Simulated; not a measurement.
**SiGePH (triplet): one geometry, many settings at a displaced geometry (v1)**

Aim: run SiGePH (triplet) at one geometry under a spread of methods and options, and see what each costs and gives.

Method: the settings change from run to run; program: unnamed code, Gaussian basis.

25 further runs of the same task are left out: 13 that didn't finish, 12 set aside as unsound or not needed.

### Step 1. What is computed

The geometry is a PBE0/def2-TZVP stationary point (not a proven minimum) with its atoms shifted at random (size 0.040 Å). No spin-orbit coupling is included. The filled d shell of Ge may be among the frozen orbitals whatever the setting's name suggests; the logs give the count.

4 atoms, charge 0, spin multiplicity 3.

Atoms are counted from 1 here; the program's logs count them from 0.

Bond lengths: Ge1–Si2 2.565 Å, Ge1–P3 2.228 Å, Si2–P3 2.100 Å, Si2–H4 1.465 Å. Angles: Si2–Ge1–P3 51.4°, Ge1–Si2–P3 56.0°, Ge1–Si2–H4 111.3°, P3–Si2–H4 121.2°, Ge1–P3–Si2 72.6°.

### Step 2. HF/STO-3G

File in.yaml:

```yaml
crystal:
  periodic: [false, false, false]
  atoms:
    - {symbol: Ge, position_ang: [-0.000595, 0.195928, 0.957913]}
    - {symbol: Si, position_ang: [-0.116022, 0.754837, -1.543197]}
    - {symbol: P, position_ang: [0.072190, -1.193349, -0.782993]}
    - {symbol: H, position_ang: [1.057371, 1.518262, -1.973422]}
basis:
  gaussian: {orbitals: STO-3G}
magnetization: {spin_polarized: false, initial_magnetization: 2}
hamiltonian: {xc: hf}
scf: {lower_state_search: light}
output: {orbitals: {seedname: orbitals}}
```

Launch:

```
$ dft run in.yaml --threads 1 --pin off --events-out ev --progress --plain --max-ram 2393MiB
```

The program printed:

```text
Functional definition: HF
  name "HF"
  cite "Fock, Z. Phys. 61, 126 (1930) doi:10.1007/BF01340294"
  parent pbe
  exchange = exact_x
  correlation = 0
378 factors; integrals over basis functions are off by at most 4.8e-5 eV
mean field evaluation 1: about -72781.9262 eV, gradient 8.6e0 eV
mean field evaluation 2: about -72781.9496 eV, gradient 8.6e0 eV
mean field evaluation 4: about -72782.4326 eV, gradient 2.1e0 eV
mean field evaluation 8: about -72782.4984 eV, gradient 1.4e-1 eV
mean field evaluation 16: about -72781.8449 eV, gradient 4.2e0 eV
mean field evaluation 32: about -72781.1228 eV, gradient 6.1e0 eV
mean field evaluation 64: about -72778.3941 eV, gradient 2.0e1 eV
mean field -72782.50183012 eV, -2674.7076085052 hartree, gradient 1.7e-5 eV, S^2 2.000000; 1 other end points of the search recorded, 0 dependent functions left out
reference -72782.50183012 eV, -2674.7076085052 hartree; 32, 30 occupied and 5, 7 virtual orbitals, 378 factors
Total energy: -72782.50183012 eV, -2674.7076085052 hartree
```

Run time: 0.81 s. Hardware: 1 thread of Arm Neoverse V2, shared host.

### Step 3. CCSD/cc-pVDZ

Edit in.yaml of step 2 so:

```diff
@@ -8,6 +8,7 @@
 basis:
-  gaussian: {orbitals: STO-3G}
+  gaussian: {orbitals: cc-pVDZ}
 magnetization: {spin_polarized: false, initial_magnetization: 2}
-hamiltonian: {xc: hf}
-scf: {lower_state_search: light}
-output: {orbitals: {seedname: orbitals}}
+hamiltonian: {xc: {name: PBE}}
+correlation: {method: ccsd, electrons: outside_noble_gas}
+scf: {lower_state_search: full}
+output: {forces: true}
```

The command is unchanged.

The program printed:

```text
Functional definition: PBE
  name "PBE"
  cite "Perdew, Burke & Ernzerhof, Phys. Rev. Lett. 77, 3865 (1996) doi:10.1103/PhysRevLett.77.3865"
  parent pbe
  parameter kappa = 0.804
  parameter beta = 0.06672455060314922
  exchange = pbe_x(kappa = kappa, mu = beta*pi^2/3)
  correlation = pbe_c(beta = beta)
748 factors; integrals over basis functions are off by at most 9.8e-4 eV
mean field evaluation 1: about -73679.6312 eV, gradient 2.0e1 eV
mean field evaluation 2: about -73679.6303 eV, gradient 2.0e1 eV
mean field evaluation 4: about -73680.2750 eV, gradient 1.5e1 eV
mean field evaluation 8: about -73681.4179 eV, gradient 1.5e-1 eV
mean field evaluation 16: about -73681.4177 eV, gradient 9.1e-5 eV
mean field evaluation 32: about -73679.8836 eV, gradient 3.6e0 eV
mean field evaluation 64: about -73625.9475 eV, gradient 1.6e2 eV
mean field evaluation 96: about -73681.4177 eV, gradient 4.5e-5 eV
mean field evaluation 128: about -73681.4174 eV, gradient 3.1e-1 eV
mean field evaluation 160: about -73681.4177 eV, gradient 8.1e-7 eV
mean field evaluation 192: about -73681.4176 eV, gradient 5.3e-2 eV
mean field -73681.41765986 eV, -2707.7421559412 hartree, gradient 5.9e-6 eV, S^2 2.000000; 9 other end points of the search recorded, 0 dependent functions left out
mean field evaluation 224: about -73621.2024 eV, gradient 1.2e-1 eV
24 core orbitals not correlated: weight in the atoms' cores, before any rotation towards them, 0.999 or more for the frozen orbitals, at most 0.000 for the correlated occupied ones
reference -73620.07210966 eV, -2705.4877485529 hartree; 8, 6 occupied and 36, 38 virtual orbitals, 748 factors
second order -7.87409392 eV of doubles, -0.46950869 eV of singles
cycle   1  -8.27416325 eV  change    6.1e-2 eV  update   1.1e-1
cycle   2  -8.58092811 eV  change   -3.1e-1 eV  update   3.9e-2
cycle   3  -8.67103039 eV  change   -9.0e-2 eV  update   1.4e-2
cycle   4  -8.67317110 eV  change   -2.1e-3 eV  update   4.2e-3
cycle   5  -8.67376518 eV  change   -5.9e-4 eV  update   2.2e-3
cycle   6  -8.67344031 eV  change    3.2e-4 eV  update   1.1e-3
cycle   7  -8.67344207 eV  change   -1.8e-6 eV  update   6.7e-4
cycle   8  -8.67370103 eV  change   -2.6e-4 eV  update   3.9e-4
cycle   9  -8.67366078 eV  change    4.0e-5 eV  update   2.1e-4
cycle  10  -8.67362822 eV  change    3.3e-5 eV  update   1.0e-4
cycle  11  -8.67367985 eV  change   -5.2e-5 eV  update   5.2e-5
cycle  12  -8.67365338 eV  change    2.6e-5 eV  update   2.6e-5
cycle  13  -8.67367701 eV  change   -2.4e-5 eV  update   1.4e-5
cycle  14  -8.67367014 eV  change    6.9e-6 eV  update   7.8e-6
cycle  15  -8.67366778 eV  change    2.4e-6 eV  update   3.4e-6
cycle  16  -8.67366828 eV  change   -5.0e-7 eV  update   2.1e-6
cycle  17  -8.67366726 eV  change    1.0e-6 eV  update   1.2e-6
the calculation of the forces begins
Total energy: -73628.74577692 eV, -2705.8064999456 hartree
Atom 0 at    -0.000595     0.195928     0.957913 Å, force     0.009818     0.073055     0.415829 eV/Å
Atom 1 at    -0.116022     0.754837    -1.543197 Å, force    -0.779539     1.236884    -0.657430 eV/Å
Atom 2 at     0.072190    -1.193349    -0.782993 Å, force     0.124895    -1.798767     0.496772 eV/Å
Atom 3 at     1.057371     1.518262    -1.973422 Å, force     0.644826     0.488829    -0.255171 eV/Å
Dipole moment:     0.030287     0.143670     0.066606 e Å
```

Run time: 28 s. Hardware: 1 thread of Arm Neoverse V2, shared host.

From the report: correlation -8.6737 eV; T1 0.024; largest double amplitude 0.06. The orbitals are Kohn-Sham ones, so correlation energy and T1 don't compare with those on Hartree-Fock orbitals.

### Step 4. NEVPT2(4,3)/STO-3G

Edit in.yaml of step 3 so:

```diff
@@ -8,7 +8,4 @@
 basis:
-  gaussian: {orbitals: cc-pVDZ}
+  gaussian: {orbitals: STO-3G}
 magnetization: {spin_polarized: false, initial_magnetization: 2}
-hamiltonian: {xc: {name: PBE}}
-correlation: {method: ccsd, electrons: outside_noble_gas}
-scf: {lower_state_search: full}
-output: {forces: true}
+correlation: {method: sc_nevpt2, electrons: outside_noble_gas, active_space: {window: {electrons: 4, orbitals: 3}}}
```

Same command.

The program printed:

```text
Functional definition: HF
  name "HF"
  cite "Fock, Z. Phys. 61, 126 (1930) doi:10.1007/BF01340294"
  parent pbe
  exchange = exact_x
  correlation = 0
378 factors; integrals over basis functions are off by at most 4.8e-5 eV
mean field evaluation 1: about -72781.9262 eV, gradient 8.6e0 eV
mean field evaluation 2: about -72781.9496 eV, gradient 8.6e0 eV
mean field evaluation 4: about -72782.4326 eV, gradient 2.1e0 eV
mean field evaluation 8: about -72782.4984 eV, gradient 1.4e-1 eV
mean field evaluation 16: about -72782.4462 eV, gradient 6.1e-1 eV
mean field evaluation 32: about -72782.1430 eV, gradient 4.3e0 eV
mean field -72782.50183012 eV, -2674.7076085052 hartree, gradient 6.3e-6 eV, S^2 2.000000; 5 other end points of the search recorded, 0 dependent functions left out
reference -72782.50183012 eV, -2674.7076085052 hartree; 32, 30 occupied and 5, 7 virtual orbitals, 378 factors
state -72782.50183012 eV, -2674.7076085052 hartree
state -72782.50183012 eV, -2674.7076085052 hartree; corrected -72785.78358681 eV, -2674.8282108392 hartree
WARN: 1 active orbitals are nearly empty or full. The corrections depend on them more than the energy does, and are more stable in an active space without them
Total energy: -72785.78358681 eV, -2674.8282108392 hartree
```

Wall time 2.4 s (1 thread of Arm Neoverse V2, shared host).

From the report: 9 determinants; active occupations 2.00, 1.00, 1.00. 

### Step 5. BCCD(T) on ROHF/cc-pVDZ

Edit in.yaml of step 4 so:

```diff
@@ -8,4 +8,7 @@
 basis:
-  gaussian: {orbitals: STO-3G}
+  gaussian: {orbitals: cc-pVDZ}
 magnetization: {spin_polarized: false, initial_magnetization: 2}
-correlation: {method: sc_nevpt2, electrons: outside_noble_gas, active_space: {window: {electrons: 4, orbitals: 3}}}
+correlation: {method: bccd_t, electrons: outside_noble_gas}
+accuracy: high
+scf: {omitted_lower_state_checks: [cluster_reference]}
+output: {forces: true}
```

The command is unchanged.

The program printed:

```text
Functional definition: HF
  name "HF"
  cite "Fock, Z. Phys. 61, 126 (1930) doi:10.1007/BF01340294"
  parent pbe
  exchange = exact_x
  correlation = 0
these checks for a lower state are left out or cut short: cluster_reference
1447 factors; integrals over basis functions are off by at most 4.4e-9 eV
mean field evaluation 1: about -73620.0309 eV, gradient 1.2e1 eV
mean field evaluation 2: about -73620.0471 eV, gradient 1.2e1 eV
mean field evaluation 4: about -73620.9315 eV, gradient 2.8e0 eV
mean field evaluation 8: about -73621.0235 eV, gradient 2.3e-1 eV
mean field evaluation 16: about -73621.0263 eV, gradient 3.4e-8 eV
mean field -73621.02628026 eV, -2705.5228136756 hartree, gradient 3.4e-8 eV, S^2 2.000000; 2 other end points of the search recorded, 0 dependent functions left out
24 core orbitals not correlated: weight in the atoms' cores, before any rotation towards them, 0.999 or more for the frozen orbitals, at most 0.000 for the correlated occupied ones
reference -73621.02628026 eV, -2705.5228136756 hartree; 8, 6 occupied and 36, 38 virtual orbitals, 1447 factors
second order -7.26669364 eV of doubles, -0.08859136 eV of singles
cycle   1  -7.79150197 eV  change   -4.3e-1 eV  update   1.1e-1
cycle   2  -8.08136380 eV  change   -2.9e-1 eV  update   4.0e-2
cycle   3  -8.16955906 eV  change   -8.8e-2 eV  update   2.8e-2
cycle   4  -8.16481462 eV  change    4.7e-3 eV  update   1.2e-2
cycle   5  -8.15453805 eV  change    1.0e-2 eV  update   7.1e-3
cycle   6  -8.15363592 eV  change    9.0e-4 eV  update   3.1e-3
cycle   7  -8.15350754 eV  change    1.3e-4 eV  update   1.6e-3
cycle   8  -8.15416461 eV  change   -6.6e-4 eV  update   9.3e-4
cycle   9  -8.15432623 eV  change   -1.6e-4 eV  update   4.5e-4
cycle  10  -8.15420742 eV  change    1.2e-4 eV  update   2.9e-4
cycle  11  -8.15432044 eV  change   -1.1e-4 eV  update   1.8e-4
cycle  12  -8.15426915 eV  change    5.1e-5 eV  update   1.1e-4
cycle  13  -8.15431431 eV  change   -4.5e-5 eV  update   5.1e-5
cycle  14  -8.15430813 eV  change    6.2e-6 eV  update   2.9e-5
cycle  15  -8.15428850 eV  change    2.0e-5 eV  update   1.4e-5
cycle  16  -8.15429125 eV  change   -2.7e-6 eV  update   6.8e-6
cycle  17  -8.15429042 eV  change    8.3e-7 eV  update   3.5e-6
cycle  18  -8.15429146 eV  change   -1.0e-6 eV  update   1.7e-6
cycle  19  -8.15429185 eV  change   -4.0e-7 eV  update   9.8e-7
cycle  20  -8.15429177 eV  change    8.6e-8 eV  update   5.2e-7
cycle  21  -8.15429169 eV  change    8.3e-8 eV  update   3.1e-7
cycle  22  -8.15429174 eV  change   -5.9e-8 eV  update   2.1e-7
cycle  23  -8.15429169 eV  change    5.1e-8 eV  update   1.4e-7
cycle  24  -8.15429168 eV  change    1.6e-8 eV  update   9.6e-8
cycle  25  -8.15429168 eV  change   -3.7e-9 eV  update   7.2e-8
cycle  26  -8.15429170 eV  change   -2.3e-8 eV  update   5.6e-8
cycle  27  -8.15429169 eV  change    1.2e-8 eV  update   4.4e-8
cycle  28  -8.15429177 eV  change   -7.5e-8 eV  update   1.2e-7
cycle  29  -8.15429177 eV  change   -3.7e-9 eV  update   4.1e-8
cycle  30  -8.15429178 eV  change   -1.2e-8 eV  update   1.5e-8
cycle  31  -8.15429178 eV  change  -6.2e-11 eV  update   7.9e-9
cycle  32  -8.15429179 eV  change   -1.3e-9 eV  update   4.8e-9
cycle  33  -8.15429179 eV  change  -3.2e-10 eV  update   3.0e-9
cycle  34  -8.15429179 eV  change   4.2e-10 eV  update   1.7e-9
perturbative correction -0.47327974 eV, -0.0173927095 hartree
the calculation of the forces begins
Total energy: -73629.65385178 eV, -2705.8398710811 hartree
Atom 0 at    -0.000595     0.195928     0.957913 Å, force     0.002960     0.198703     0.622036 eV/Å
Atom 1 at    -0.116022     0.754837    -1.543197 Å, force    -0.835720     1.324643    -0.717318 eV/Å
Atom 2 at     0.072190    -1.193349    -0.782993 Å, force     0.150417    -2.020715     0.360759 eV/Å
Atom 3 at     1.057371     1.518262    -1.973422 Å, force     0.682343     0.497370    -0.265477 eV/Å
Dipole moment:     0.032638     0.119197     0.057758 e Å
Checks for a lower state left out: cluster_reference
```

Run time: 41 s. Hardware: 1 thread of Arm Neoverse V2, shared host; peak memory 0.54 GiB.

From the report: correlation -8.6276 eV; largest double amplitude 0.06.

### Step 6. MP2 on UHF/cc-pVDZ

Edit in.yaml of step 5 so:

```diff
@@ -9,6 +9,4 @@
   gaussian: {orbitals: cc-pVDZ}
-magnetization: {spin_polarized: false, initial_magnetization: 2}
-correlation: {method: bccd_t, electrons: outside_noble_gas}
-accuracy: high
-scf: {omitted_lower_state_checks: [cluster_reference]}
+magnetization: {spin_polarized: true, initial_magnetization: 2}
+correlation: {method: mp2, electrons: outside_noble_gas}
 output: {forces: true}
```

Launched as before.

The program printed:

```text
Functional definition: HF
  name "HF"
  cite "Fock, Z. Phys. 61, 126 (1930) doi:10.1007/BF01340294"
  parent pbe
  exchange = exact_x
  correlation = 0
748 factors; integrals over basis functions are off by at most 9.8e-4 eV
mean field evaluation 1: about -73620.0437 eV, gradient 9.3e0 eV
mean field evaluation 2: about -73620.0524 eV, gradient 9.3e0 eV
mean field evaluation 4: about -73621.1088 eV, gradient 2.1e0 eV
mean field evaluation 8: about -73621.2033 eV, gradient 2.2e-2 eV
mean field evaluation 16: about -73621.1986 eV, gradient 2.2e-1 eV
mean field evaluation 32: about -73621.1841 eV, gradient 7.7e-1 eV
mean field -73621.20334706 eV, -2705.5293207605 hartree, gradient 4.9e-6 eV, S^2 2.039970; 6 other end points of the search recorded, 0 dependent functions left out
24 core orbitals not correlated: weight in the atoms' cores, before any rotation towards them, 1.000 or more for the frozen orbitals, at most 0.000 for the correlated occupied ones
reference -73621.20334706 eV, -2705.5293207605 hartree; 8, 6 occupied and 36, 38 virtual orbitals, 748 factors
second order -7.11010203 eV of doubles, -0.00000000 eV of singles
the calculation of the forces begins
Total energy: -73628.31344909 eV, -2705.7906121907 hartree
Atom 0 at    -0.000595     0.195928     0.957913 Å, force    -0.008671    -0.160300     0.329912 eV/Å
Atom 1 at    -0.116022     0.754837    -1.543197 Å, force    -0.661237     1.070569    -0.655896 eV/Å
Atom 2 at     0.072190    -1.193349    -0.782993 Å, force     0.092062    -1.373598     0.630235 eV/Å
Atom 3 at     1.057371     1.518262    -1.973422 Å, force     0.577847     0.463329    -0.304251 eV/Å
Dipole moment:     0.010665     0.148711     0.038910 e Å
```

Run time: 6.5 s. Hardware: 1 thread of Arm Neoverse V2, shared host.

From the report: ⟨S²⟩ of the determinant 2.040 (pure triplet: 2.00).

### Step 7. BCCD on UHF/cc-pVDZ

Edit in.yaml of step 6 so:

```diff
@@ -10,3 +10,3 @@
 magnetization: {spin_polarized: true, initial_magnetization: 2}
-correlation: {method: mp2, electrons: outside_noble_gas}
-output: {forces: true}
+correlation: {method: bccd, electrons: outside_noble_gas}
+scf: {lower_state_search: off}
```

Same command.

The program printed:

```text
Functional definition: HF
  name "HF"
  cite "Fock, Z. Phys. 61, 126 (1930) doi:10.1007/BF01340294"
  parent pbe
  exchange = exact_x
  correlation = 0
these checks for a lower state are left out or cut short: stability, starts, cluster_reference, orbital_swaps, neighbouring_geometries, increment
748 factors; integrals over basis functions are off by at most 9.8e-4 eV
mean field evaluation 1: about -73620.0437 eV, gradient 9.3e0 eV
mean field evaluation 2: about -73620.0524 eV, gradient 9.3e0 eV
mean field evaluation 4: about -73621.1088 eV, gradient 2.1e0 eV
mean field evaluation 8: about -73621.2033 eV, gradient 2.2e-2 eV
mean field -73621.20334706 eV, -2705.5293207605 hartree, gradient 4.9e-6 eV, S^2 2.039970; 0 other end points of the search recorded, 0 dependent functions left out
24 core orbitals not correlated: weight in the atoms' cores, before any rotation towards them, 1.000 or more for the frozen orbitals, at most 0.000 for the correlated occupied ones
reference -73621.20334706 eV, -2705.5293207605 hartree; 8, 6 occupied and 36, 38 virtual orbitals, 748 factors
second order -7.11010203 eV of doubles, -0.00000000 eV of singles
cycle   1  -7.61559274 eV  change   -5.1e-1 eV  update   1.1e-1
cycle   2  -7.91395172 eV  change   -3.0e-1 eV  update   3.9e-2
cycle   3  -7.99358972 eV  change   -8.0e-2 eV  update   2.7e-2
cycle   4  -7.98830646 eV  change    5.3e-3 eV  update   1.3e-2
cycle   5  -7.97844424 eV  change    9.9e-3 eV  update   7.9e-3
cycle   6  -7.97803282 eV  change    4.1e-4 eV  update   4.0e-3
cycle   7  -7.97778986 eV  change    2.4e-4 eV  update   2.1e-3
cycle   8  -7.97846812 eV  change   -6.8e-4 eV  update   1.1e-3
cycle   9  -7.97839796 eV  change    7.0e-5 eV  update   5.8e-4
cycle  10  -7.97813953 eV  change    2.6e-4 eV  update   3.2e-4
cycle  11  -7.97820922 eV  change   -7.0e-5 eV  update   1.9e-4
cycle  12  -7.97814198 eV  change    6.7e-5 eV  update   1.1e-4
cycle  13  -7.97818162 eV  change   -4.0e-5 eV  update   5.5e-5
cycle  14  -7.97817439 eV  change    7.2e-6 eV  update   3.4e-5
cycle  15  -7.97815435 eV  change    2.0e-5 eV  update   1.9e-5
cycle  16  -7.97815813 eV  change   -3.8e-6 eV  update   1.1e-5
Total energy: -73629.18150519 eV, -2705.8225126639 hartree
Checks for a lower state left out: stability, starts, cluster_reference, orbital_swaps, neighbouring_geometries, increment
```

Run time: 3.5 s. Hardware: 1 thread of Arm Neoverse V2, shared host.

From the report: ⟨S²⟩ of the determinant 2.040 (pure triplet: 2.00); correlation -7.9782 eV; largest double amplitude 0.06.

### Step 8. MRCISD+Q(4,4)/STO-3G

File in.yaml:

```yaml
crystal:
  periodic: [false, false, false]
  atoms:
    - {symbol: Ge, position_ang: [-0.000595, 0.195928, 0.957913]}
    - {symbol: Si, position_ang: [-0.116022, 0.754837, -1.543197]}
    - {symbol: P, position_ang: [0.072190, -1.193349, -0.782993]}
    - {symbol: H, position_ang: [1.057371, 1.518262, -1.973422]}
basis:
  gaussian: {orbitals: STO-3G}
magnetization: {spin_polarized: false, initial_magnetization: 2}
correlation: {method: fic_mrcisd_q, electrons: outside_noble_gas, active_space: {window: {electrons: 4, orbitals: 4}}}
accuracy: high
scf: {lower_state_search: light}
```

Launched as before.

The program printed:

```text
Functional definition: HF
  name "HF"
  cite "Fock, Z. Phys. 61, 126 (1930) doi:10.1007/BF01340294"
  parent pbe
  exchange = exact_x
  correlation = 0
609 factors; integrals over basis functions are off by at most 4.7e-9 eV
mean field evaluation 1: about -72781.9107 eV, gradient 8.6e0 eV
mean field evaluation 2: about -72781.9497 eV, gradient 8.6e0 eV
mean field evaluation 4: about -72782.4330 eV, gradient 2.1e0 eV
mean field evaluation 8: about -72782.4988 eV, gradient 1.4e-1 eV
mean field evaluation 16: about -72781.1045 eV, gradient 7.5e0 eV
mean field evaluation 32: about -72781.6842 eV, gradient 3.1e0 eV
mean field -72782.50205764 eV, -2674.7076168665 hartree, gradient 6.1e-8 eV, S^2 2.000000; 5 other end points of the search recorded, 0 dependent functions left out
reference -72782.50205764 eV, -2674.7076168665 hartree; 32, 30 occupied and 5, 7 virtual orbitals, 609 factors
state -72783.35222621 eV, -2674.7388599852 hartree
contracted CI cycle   1: correlation 0.00000000 eV, 0.0000000000 hartree, residual 9.37e0 eV
contracted CI cycle   2: correlation -2.58425487 eV, -0.0949696149 hartree, residual 2.14e0 eV
contracted CI cycle   3: correlation -2.75697146 eV, -0.1013168323 hartree, residual 5.75e-1 eV
contracted CI cycle   4: correlation -2.77040044 eV, -0.1018103385 hartree, residual 1.99e-1 eV
contracted CI cycle   5: correlation -2.77253242 eV, -0.1018886871 hartree, residual 9.10e-2 eV
contracted CI cycle   6: correlation -2.77294389 eV, -0.1019038085 hartree, residual 3.87e-2 eV
contracted CI cycle   7: correlation -2.77302614 eV, -0.1019068309 hartree, residual 1.93e-2 eV
contracted CI cycle   8: correlation -2.77304764 eV, -0.1019076212 hartree, residual 9.50e-3 eV
contracted CI cycle   9: correlation -2.77305195 eV, -0.1019077794 hartree, residual 3.77e-3 eV
contracted CI cycle  10: correlation -2.77305259 eV, -0.1019078029 hartree, residual 1.43e-3 eV
contracted CI cycle  11: correlation -2.77305268 eV, -0.1019078063 hartree, residual 5.79e-4 eV
contracted CI cycle  12: correlation -2.77305270 eV, -0.1019078069 hartree, residual 2.58e-4 eV
contracted CI cycle  13: correlation -2.77305270 eV, -0.1019078070 hartree, residual 1.08e-4 eV
contracted CI cycle  14: correlation -2.77305270 eV, -0.1019078071 hartree, residual 4.37e-5 eV
contracted CI cycle  15: correlation -2.77305270 eV, -0.1019078071 hartree, residual 1.70e-5 eV
contracted CI cycle  16: correlation -2.77305270 eV, -0.1019078071 hartree, residual 6.04e-6 eV
contracted CI cycle  17: correlation -2.77305270 eV, -0.1019078071 hartree, residual 2.01e-6 eV
state -72783.35222621 eV, -2674.7388599852 hartree; corrected -72786.41885543 eV, -2674.8515565304 hartree
Total energy: -72786.41885543 eV, -2674.8515565304 hartree
```

Run time: 2.3 s. Hardware: 1 thread of Arm Neoverse V2, shared host.

From the report: 36 determinants; active occupations 1.81, 1.00, 0.98, 0.20.

(Part 1 of 2 ends here.)
